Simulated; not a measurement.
# Ga2O3 (Ga2O3 at 52 GPa): checks on the settings of a gradient run, part 3 of 4

Aim: follow the field gradients at the nuclei of Ga2O3 (Ga2O3 at 52 GPa) through further changes. The cell is a COD entry (perhaps calculated rather than measured) (listed for 52.0 GPa). Its positions were relaxed in an earlier run. Planned: a check of ecutwfc; a check of dispersion with chi_scale; a check of dr2_threshold with symmetry; a check of xc with ecutwfc.

DFT, PBE, plane-wave PAW, default files, scalar-relativistic, as far as a step names no other. The steps go on from the part before.

### Step 4. Settings changed: scf.convergence.dr2_threshold = 1e-08, crystal.symmetry = detect: false

File input.yaml:

```yaml
crystal:
  lattice:
    - [6.942, 0.0, 0.0]
    - [0.0, 4.732, 0.0]
    - [0.0, 0.0, 4.855]
  atoms:
    - { symbol: Ga, position: [0.1172431422, 0.7540731967, 0.0347316265] }
    - { symbol: Ga, position: [0.6172431422, 0.7459268033, 0.9652683735] }
    - { symbol: Ga, position: [0.8827568578, 0.7540731967, 0.4652683735] }
    - { symbol: Ga, position: [0.3827568578, 0.7459268033, 0.5347316265] }
    - { symbol: Ga, position: [0.8827568578, 0.2459268033, 0.9652683735] }
    - { symbol: Ga, position: [0.3827568578, 0.2540731967, 0.0347316265] }
    - { symbol: Ga, position: [0.1172431422, 0.2459268033, 0.5347316265] }
    - { symbol: Ga, position: [0.6172431422, 0.2540731967, 0.4652683735] }
    - { symbol: O, position: [0.8472982105, 0.6081997762, 0.1033779228] }
    - { symbol: O, position: [0.3472982105, 0.8918002238, 0.8966220772] }
    - { symbol: O, position: [0.1527017895, 0.6081997762, 0.3966220772] }
    - { symbol: O, position: [0.6527017895, 0.8918002238, 0.6033779228] }
    - { symbol: O, position: [0.1527017895, 0.3918002238, 0.8966220772] }
    - { symbol: O, position: [0.6527017895, 0.1081997762, 0.1033779228] }
    - { symbol: O, position: [0.8472982105, 0.3918002238, 0.6033779228] }
    - { symbol: O, position: [0.3472982105, 0.1081997762, 0.3966220772] }
    - { symbol: O, position: [0.0, 0.0537551376, 0.25] }
    - { symbol: O, position: [0.5, 0.4462448624, 0.75] }
    - { symbol: O, position: [0.0, 0.9462448624, 0.75] }
    - { symbol: O, position: [0.5, 0.5537551376, 0.25] }
  symmetry: { detect: false }
kpoints:
  mp_grid: { grid: [3, 5, 5] }
scf:
  occupations: { method: fermi_dirac, width: 0.02 }
  convergence: { dr2_threshold: 1.0e-08 }
hamiltonian:
  xc: pbe
  pseudopotentials: { kind: paw }
output:
  forces: true
  stress: true
  populations: true
  efg:
    quadrupole_moments_barn: { Ga: 0.107, O: -0.02558 }
    contact_densities: true
```

Command:

```
dft run input.yaml --threads 1 --pin off --max-ram 3072MiB --backend cpu --events-out ev --progress --plain --runs-dir out
```

Standard output:

```text
Warning: output.stress: scf.convergence.dr2_threshold = 1e-8 eV is looser than the 2e-9 eV advised for a printed stress (1e-10 eV for each atom of the cell: 20). What an SCF threshold leaves in a stress goes as its square root, and in the free energy as the threshold itself, and one threshold admits the most on a small cell: of the crystals measured, under no hybrid functional and no lock of the moments, on runs that ended without the residual-converged pass, on stresses that held no estimate of that error, the worst erred by over 100 MPa in a component at 1e-7 eV an atom and by under 5 at 1e-10. Set scf.convergence.dr2_threshold to 2e-9 eV or tighter. The threshold is an SCF's pass mark: one that does not reach it within its budget of iterations ends unconverged, or closes short of it on a stop that the run arms, and scf.convergence.dr2_threshold's page says what that costs each kind of run
Warning: RAYON_NUM_THREADS=1 ignored (pool sized by the plan → 1); use --threads N
Engine: dft, aarch64-unknown-linux-gnu
Pseudopotentials: kind: paw
Pseudopotential: Ga, paw, valence charge 13, recommended cutoff 420 eV (normal), Ga.paw
Pseudopotential: O, paw, valence charge 6, recommended cutoff 420 eV (normal), O.paw
Functional definition: PBE
  parameter kappa = 0.804
  parameter beta = 0.06672455060314922
  exchange = pbe_x(kappa = kappa, mu = beta*pi^2/3)
  correlation = pbe_c(beta = beta)
Crystal: 20 atoms, lattice volume = 159.485 Å³
Basis set: ecut = 420 eV, 3109 PW (Γ), exchange–correlation on 96×64×72 points (8 copies of the dense FFT grid, shifted against one another)
Bands: 108, of which v1, the nominal top of the filled ones, is band 88 counted from 1 (87 counted from 0)
Symmetry: 1 space group operations
k-points: 38 of 75 (time reversal used)
Non-local potential: Ga, projectors of the file, l = 0: 2, l = 1: 2, l = 2: 3, l = 3: 1
Non-local potential: O, projectors of the file, l = 0: 2, l = 1: 2, l = 2: 1
PAW form: soft (Blöchl's): semilocal exchange-correlation on the pseudo side does not see the compensation charge
PAW one-centre angular grid: Ga, 590 points (default); XC on 64 Gauss nodes
PAW one-centre angular grid: O, 110 points (default); XC on 64 Gauss nodes
Initial density: superposition of atomic densities (neutral atoms: chi_scale 0, normalization atom), corrected by the library's trained network
Initial wavefunctions: pseudopotential atomic-orbital guess
Functional: x = pbe(κ = 0.804, μ = 0.2195149727645171), c = pbe(β = 0.06672455060314922)
SCF iter   1: F=—  HF=-37072.363362 eV  |F-HF|=—  |Δ(HF+E_count)|=         —  Δρ=2.39e-3  dr2=5.08e-3  ethr=1.77e-3  ⟨swp⟩=5.8  Hψ=15178  notcnv=0  defer=116
preconditioner: auto → Resta (q_TF=auto, 2.773 Å⁻¹)  ε∞=5.0  [insulator: Δε(μ)=4.309 eV  Ē_g=19.580 eV  σ=0.020 eV  W_gap=1.00  n_scr=54 (ndim 8)  ℏωp=39.0 eV  f_vac=0.000  D(μ)=0.00/eV (n_scr^D=0)  ε∞_Penn≈5.0]
SCF iter   2: F=—  HF=-37072.362990 eV  |F-HF|=—  |Δ(HF+E_count)|=   3.72e-4  Δρ=1.13e-3  dr2=8.39e-4  ethr=2.89e-6  ⟨swp⟩=2.0  Hψ=8350  notcnv=0  defer=459
SCF iter   3: F=—  HF=-37072.363692 eV  |F-HF|=—  |Δ(HF+E_count)|=   7.01e-4  Δρ=6.04e-4  dr2=3.06e-4  ethr=4.77e-7  ⟨swp⟩=2.9  Hψ=8304  notcnv=0  defer=459
SCF iter   4: F=—  HF=-37072.363964 eV  |F-HF|=—  |Δ(HF+E_count)|=   2.72e-4  Δρ=1.16e-4  dr2=1.99e-5  ethr=1.74e-7  ⟨swp⟩=2.8  Hψ=7915  notcnv=0  defer=459
SCF iter   5: F=—  HF=-37072.364064 eV  |F-HF|=—  |Δ(HF+E_count)|=   1.01e-4  Δρ=5.22e-5  dr2=2.64e-6  ethr=1.13e-8  ⟨swp⟩=2.3  Hψ=6757  notcnv=0  defer=459
SCF iter   6: F=—  HF=-37072.364076 eV  |F-HF|=—  |Δ(HF+E_count)|=   1.17e-5  Δρ=2.04e-5  dr2=4.68e-7  ethr=1.50e-9  ⟨swp⟩=2.0  Hψ=6960  notcnv=0  defer=459
SCF iter   7: F=—  HF=-37072.364076 eV  |F-HF|=—  |Δ(HF+E_count)|=   1.17e-8  Δρ=6.26e-6  dr2=3.25e-8  ethr=2.66e-10  ⟨swp⟩=2.0  Hψ=6871  notcnv=0  defer=459
SCF iter   8: F=-37072.364076 eV  HF=-37072.364076 eV  |F-HF|=4.66e-10  |Δ(HF+E_count)|=   8.16e-9  Δρ=9.38e-7  dr2=1.15e-9  ethr=5.68e-12  ⟨swp⟩=10.0  Hψ=19326  notcnv=0
SCF 1 converged in 8 iterations: F = -37072.364076 eV  dr2 = 1.15e-9
SCF converged after 8 iterations
Free energy (F): -37072.364076 eV
Harris-Foulkes:  -37072.364076 eV  (|F-HF|=4.66e-10)
Internal energy: -37072.364076 eV  (E = F + TS)
E sigma→0 (E₀):  -37072.364076 eV
Fermi energy:    14.822285 eV
--- Per-component energies (eV) ---
  E_band       = 577.702101
  E_kinetic    = 3123.585175
  E_local      = -15047.277152  (includes V_loc(G=0)·N_el)
  E_nonlocal   = 4062.334675
  E_hartree    = 6959.211016
  E_xc         = -1450.186923
  E_vxc        = -1615.356283  (∫ρ·V_xc dr)
  E_paw        = -17899.151476  (= ΣΔE_a)
  E_vpaw       = -3864.034496  (= ΣTr[D̂ρ^β])
  E_aug_tail   = 0.029245  (compensation charges beyond the density's cutoff)
  E_ewald      = -16820.908636
  E_smearing   = -0.000000  (= −TS)
  E_closure    = 0.000000  (closes the sum)
  Σ components = -37072.364076   (vs F -37072.364076, Δ=0.00e0)
--- Forces (eV/Å), atoms counted from 1 ---
  atom   1  Ga     0.01315666    -0.01340142     0.00351362
  atom   2  Ga     0.01315672     0.01340144    -0.00351370
  atom   3  Ga    -0.01315672    -0.01340121    -0.00351359
  atom   4  Ga    -0.01315669     0.01340140     0.00351361
  atom   5  Ga    -0.01315678     0.01340128    -0.00351356
  atom   6  Ga    -0.01315674    -0.01340111     0.00351356
  atom   7  Ga     0.01315673     0.01340121     0.00351367
  atom   8  Ga     0.01315666    -0.01340132    -0.00351356
  atom   9  O      0.00291169    -0.00071522     0.00173464
  atom  10  O      0.00291180     0.00071523    -0.00173477
  atom  11  O     -0.00291174    -0.00071534    -0.00173467
  atom  12  O     -0.00291164     0.00071524     0.00173467
  atom  13  O     -0.00291161     0.00071523    -0.00173478
  atom  14  O     -0.00291164    -0.00071534     0.00173464
  atom  15  O      0.00291173     0.00071530     0.00173475
  atom  16  O      0.00291155    -0.00071529    -0.00173467
  atom  17  O     -0.00000002     0.00258858     0.00000007
  atom  18  O     -0.00000001    -0.00258856     0.00000002
  atom  19  O      0.00000002    -0.00258845    -0.00000009
  atom  20  O     -0.00000006     0.00258839     0.00000001
  max |Σ_I F_I| component: 1.40e-7 eV/Å
--- Stress (GPa, compression-positive) ---
       64.443335       0.000000       0.000000
        0.000000      65.841591      -0.000000
        0.000000      -0.000000      65.691435
  P = ⅓ Tr σ = 65.3255 GPa (653.255 kbar)
--- PAW observables at the nuclei: V_zz in 10²¹ V/m², potentials from the cell's mean, atoms counted from 1 ---
  atom   1  Ga V_zz =    +4.097310   η = 0.7228   by run symmetry: not_imposed   C_q = +10.6008 MHz
            electrostatic potential = -4139.051370 V   contact ρ = 187382.083160 e/Å³
  atom   2  Ga V_zz =    +4.097310   η = 0.7228   by run symmetry: not_imposed   C_q = +10.6008 MHz
            electrostatic potential = -4139.051370 V   contact ρ = 187382.083159 e/Å³
  atom   3  Ga V_zz =    +4.097310   η = 0.7228   by run symmetry: not_imposed   C_q = +10.6008 MHz
            electrostatic potential = -4139.051371 V   contact ρ = 187382.083155 e/Å³
  atom   4  Ga V_zz =    +4.097310   η = 0.7228   by run symmetry: not_imposed   C_q = +10.6008 MHz
            electrostatic potential = -4139.051372 V   contact ρ = 187382.083156 e/Å³
  atom   5  Ga V_zz =    +4.097311   η = 0.7228   by run symmetry: not_imposed   C_q = +10.6008 MHz
            electrostatic potential = -4139.051369 V   contact ρ = 187382.083162 e/Å³
  atom   6  Ga V_zz =    +4.097311   η = 0.7228   by run symmetry: not_imposed   C_q = +10.6008 MHz
            electrostatic potential = -4139.051368 V   contact ρ = 187382.083166 e/Å³
  atom   7  Ga V_zz =    +4.097311   η = 0.7228   by run symmetry: not_imposed   C_q = +10.6008 MHz
            electrostatic potential = -4139.051372 V   contact ρ = 187382.083153 e/Å³
  atom   8  Ga V_zz =    +4.097310   η = 0.7228   by run symmetry: not_imposed   C_q = +10.6008 MHz
            electrostatic potential = -4139.051368 V   contact ρ = 187382.083165 e/Å³
  atom   9  O  V_zz =    -4.991467   η = 0.2417   by run symmetry: not_imposed   C_q = +3.0873 MHz
            electrostatic potential = -630.514354 V   contact ρ = 2155.957809 e/Å³
  atom  10  O  V_zz =    -4.991467   η = 0.2417   by run symmetry: not_imposed   C_q = +3.0873 MHz
            electrostatic potential = -630.514351 V   contact ρ = 2155.957809 e/Å³
  atom  11  O  V_zz =    -4.991467   η = 0.2417   by run symmetry: not_imposed   C_q = +3.0873 MHz
            electrostatic potential = -630.514353 V   contact ρ = 2155.957809 e/Å³
  atom  12  O  V_zz =    -4.991467   η = 0.2417   by run symmetry: not_imposed   C_q = +3.0873 MHz
            electrostatic potential = -630.514355 V   contact ρ = 2155.957810 e/Å³
  atom  13  O  V_zz =    -4.991467   η = 0.2417   by run symmetry: not_imposed   C_q = +3.0873 MHz
            electrostatic potential = -630.514357 V   contact ρ = 2155.957810 e/Å³
  atom  14  O  V_zz =    -4.991467   η = 0.2417   by run symmetry: not_imposed   C_q = +3.0873 MHz
            electrostatic potential = -630.514356 V   contact ρ = 2155.957810 e/Å³
  atom  15  O  V_zz =    -4.991467   η = 0.2417   by run symmetry: not_imposed   C_q = +3.0873 MHz
            electrostatic potential = -630.514353 V   contact ρ = 2155.957809 e/Å³
  atom  16  O  V_zz =    -4.991467   η = 0.2417   by run symmetry: not_imposed   C_q = +3.0873 MHz
            electrostatic potential = -630.514356 V   contact ρ = 2155.957810 e/Å³
  atom  17  O  V_zz =    -2.446524   η = 0.1390   by run symmetry: not_imposed   C_q = +1.5132 MHz
            electrostatic potential = -630.869413 V   contact ρ = 2156.055867 e/Å³
  atom  18  O  V_zz =    -2.446524   η = 0.1390   by run symmetry: not_imposed   C_q = +1.5132 MHz
            electrostatic potential = -630.869415 V   contact ρ = 2156.055868 e/Å³
  atom  19  O  V_zz =    -2.446524   η = 0.1390   by run symmetry: not_imposed   C_q = +1.5132 MHz
            electrostatic potential = -630.869412 V   contact ρ = 2156.055867 e/Å³
  atom  20  O  V_zz =    -2.446524   η = 0.1390   by run symmetry: not_imposed   C_q = +1.5132 MHz
            electrostatic potential = -630.869410 V   contact ρ = 2156.055867 e/Å³
--- Band table (eV; the first three rows and the last of 38) ---
  k-point 0: bands = ["-7.9895", "-6.7236", "-5.9667", "-5.6376", "-5.4997", "-5.4382", "-5.3269", "-5.3026", "-5.0072", "-4.9633", "-4.9192", "-4.9135", "-0.2171", "-0.2104", "-0.2092", "-0.1110", "-0.0655", "-0.0612", "-0.0330", "-0.0320", "-0.0279", "0.0628", "0.0657", "0.0759", "0.1012", "0.1018", "0.1153", "0.1837", "0.2068", "0.2124", "0.2870", "0.3274", "0.3312", "0.3793", "0.3885", "0.4043", "0.4113", "0.4179", "0.4412", "0.5004", "0.5146", "0.5185", "0.5306", "0.5368", "0.5482", "0.8035", "0.8759", "0.9351", "0.9878", "1.4205", "1.6442", "1.6663", "4.7649", "5.0536", "5.5875", "5.7741", "6.4086", "6.5969", "6.6429", "7.3845", "7.3879", "7.6451", "7.7647", "7.9973", "8.0703", "8.2332", "8.3554", "9.3400", "9.4303", "9.6790", "10.0170", "10.3592", "10.4790", "10.6950", "10.8924", "11.2635", "11.6249", "11.8131", "11.9992", "12.0366", "12.1404", "12.2397", "12.3426", "12.3920", "12.4097", "12.4243", "12.4646", "12.4889", "16.9626", "20.2382", "20.4453", "20.8516", "20.8968", "21.3868", "22.2485", "22.3728", "22.6026", "23.0298", "23.4140", "23.5515", "23.8671", "23.9370", "24.6372", "24.8516", "25.0101", "25.1959", "25.2790", "25.8587"]
  k-point 1: bands = ["-7.8328", "-6.5913", "-6.0523", "-5.8882", "-5.4861", "-5.3555", "-5.3515", "-5.2452", "-5.1988", "-4.9961", "-4.9197", "-4.9190", "-0.2099", "-0.2036", "-0.1961", "-0.1101", "-0.0778", "-0.0304", "-0.0185", "-0.0156", "0.0199", "0.0461", "0.0535", "0.0577", "0.1143", "0.1277", "0.1474", "0.1592", "0.1710", "0.2469", "0.2633", "0.3235", "0.3262", "0.3922", "0.4015", "0.4027", "0.4148", "0.4162", "0.4446", "0.4542", "0.4694", "0.5026", "0.5170", "0.5473", "0.5726", "0.8126", "0.8729", "0.9081", "1.0179", "1.4293", "1.5301", "1.6103", "4.9652", "5.3232", "5.4827", "5.9975", "6.0371", "6.6431", "6.9536", "7.1607", "7.2921", "7.2962", "7.9957", "8.3381", "8.3923", "8.4426", "8.8930", "9.1138", "9.4777", "9.9801", "10.1700", "10.2404", "10.4470", "10.5282", "10.9486", "11.0254", "11.1240", "11.4800", "11.6575", "11.8241", "12.0551", "12.1312", "12.1693", "12.4032", "12.4200", "12.4653", "12.4724", "12.5906", "17.7050", "20.2285", "20.4592", "20.6686", "20.9130", "21.5746", "21.6737", "22.0709", "23.2654", "23.5288", "23.5645", "23.6087", "23.7348", "23.7544", "24.4140", "24.6820", "25.0563", "25.3880", "25.4740", "25.4789"]
  k-point 2: bands = ["-7.3873", "-6.7374", "-6.2223", "-5.7131", "-5.6870", "-5.4625", "-5.4176", "-5.3818", "-5.1355", "-5.0104", "-4.9691", "-4.9395", "-0.1862", "-0.1722", "-0.1293", "-0.1022", "-0.0810", "-0.0650", "-0.0638", "-0.0274", "0.0375", "0.0730", "0.0824", "0.1164", "0.1267", "0.1391", "0.1396", "0.1555", "0.2061", "0.2213", "0.2440", "0.2846", "0.3594", "0.3659", "0.3700", "0.4035", "0.4081", "0.4088", "0.4133", "0.4240", "0.5168", "0.5239", "0.5514", "0.5754", "0.6620", "0.6765", "0.7262", "0.9121", "1.1421", "1.4153", "1.4162", "1.4311", "5.2655", "5.4540", "5.4884", "5.9256", "6.1384", "6.5817", "7.1319", "7.4429", "7.5785", "7.8728", "8.0802", "8.5065", "8.5220", "8.6729", "8.9414", "9.2808", "9.3882", "9.6777", "9.8946", "9.9294", "10.2627", "10.4215", "11.0145", "11.0987", "11.1186", "11.4531", "11.4798", "11.5465", "11.6223", "11.7622", "12.0781", "12.1841", "12.2560", "12.4081", "12.6041", "12.6340", "19.1480", "19.8114", "20.2899", "20.5114", "20.9061", "21.0990", "21.8749", "22.0714", "23.4963", "23.7135", "23.8349", "23.9017", "24.1389", "24.2070", "24.4026", "24.7415", "24.8442", "24.9098", "25.0716", "25.3198"]
  k-point 37: bands = ["-7.4785", "-6.9541", "-5.8953", "-5.8171", "-5.5538", "-5.4739", "-5.4422", "-5.2851", "-5.1818", "-5.0293", "-4.9559", "-4.8700", "-0.1420", "-0.1337", "-0.1137", "-0.1016", "-0.0728", "-0.0509", "-0.0077", "-0.0048", "0.0374", "0.0498", "0.0659", "0.0778", "0.1162", "0.1321", "0.1491", "0.1764", "0.2137", "0.2351", "0.2399", "0.2632", "0.3499", "0.3556", "0.3928", "0.3945", "0.4102", "0.4247", "0.4266", "0.4482", "0.4853", "0.5095", "0.5327", "0.5651", "0.6437", "0.6658", "0.7707", "1.0138", "1.0544", "1.1305", "1.4237", "1.4935", "5.1337", "5.4726", "5.6538", "5.7421", "5.9976", "6.0555", "6.8822", "7.3101", "7.6723", "7.7502", "8.0214", "8.0737", "8.5536", "8.9532", "9.2871", "9.4404", "9.7385", "9.8014", "10.1689", "10.3149", "10.4256", "10.6528", "10.8138", "11.0433", "11.1753", "11.2545", "11.4249", "11.5507", "11.7569", "11.8744", "12.0414", "12.2240", "12.3628", "12.4637", "12.5078", "12.6113", "18.8740", "19.8846", "20.6063", "20.8207", "21.0420", "21.2608", "21.4207", "21.7140", "22.4065", "22.5009", "23.4840", "23.7186", "23.9954", "24.1392", "24.4657", "24.8329", "25.1553", "25.3993", "25.6060", "25.9234"]
--- Löwdin populations: 20 sites ---
  site symbol       q [e]
     0     Ga     11.9539
     1     Ga     11.9539
     2     Ga     11.9539
     3     Ga     11.9539
     4     Ga     11.9539
     5     Ga     11.9539
     6     Ga     11.9539
     7     Ga     11.9539
     8      O      6.6498
     9      O      6.6498
    10      O      6.6498
    11      O      6.6498
    12      O      6.6498
    13      O      6.6498
    14      O      6.6498
    15      O      6.6498
    16      O      6.6531
    17      O      6.6531
    18      O      6.6531
    19      O      6.6531
  spilling = 0.003174 (of n_electrons = 176.000000)
```

It took 1.9 min on 1 thread of Arm Neoverse V2, shared host; peak memory 0.7 GiB.

At the end: gap on the mesh 4.33 eV, largest force 0.019 eV/Å, pressure 65.3 GPa.

Beside the values of step 1 (V_zz in 10²¹ V/m²):

```tsv
site	atoms	V_zz, PBE relaxed	V_zz, new settings	η, PBE relaxed	η, new settings
Ga	1, 2, 3, …	4.10	4.10	0.72	0.72
O9	9, 10, 11, …	-4.99	-4.99	0.24	0.24
O17	17, 18, 19, …	-2.45	-2.45	0.14	0.14
```

The sizes of the gradients above 0.15 moved by less than 0.1 % at any site. The free energy stayed within 0.1 meV/atom.

(Continued in part 4 of 4.)
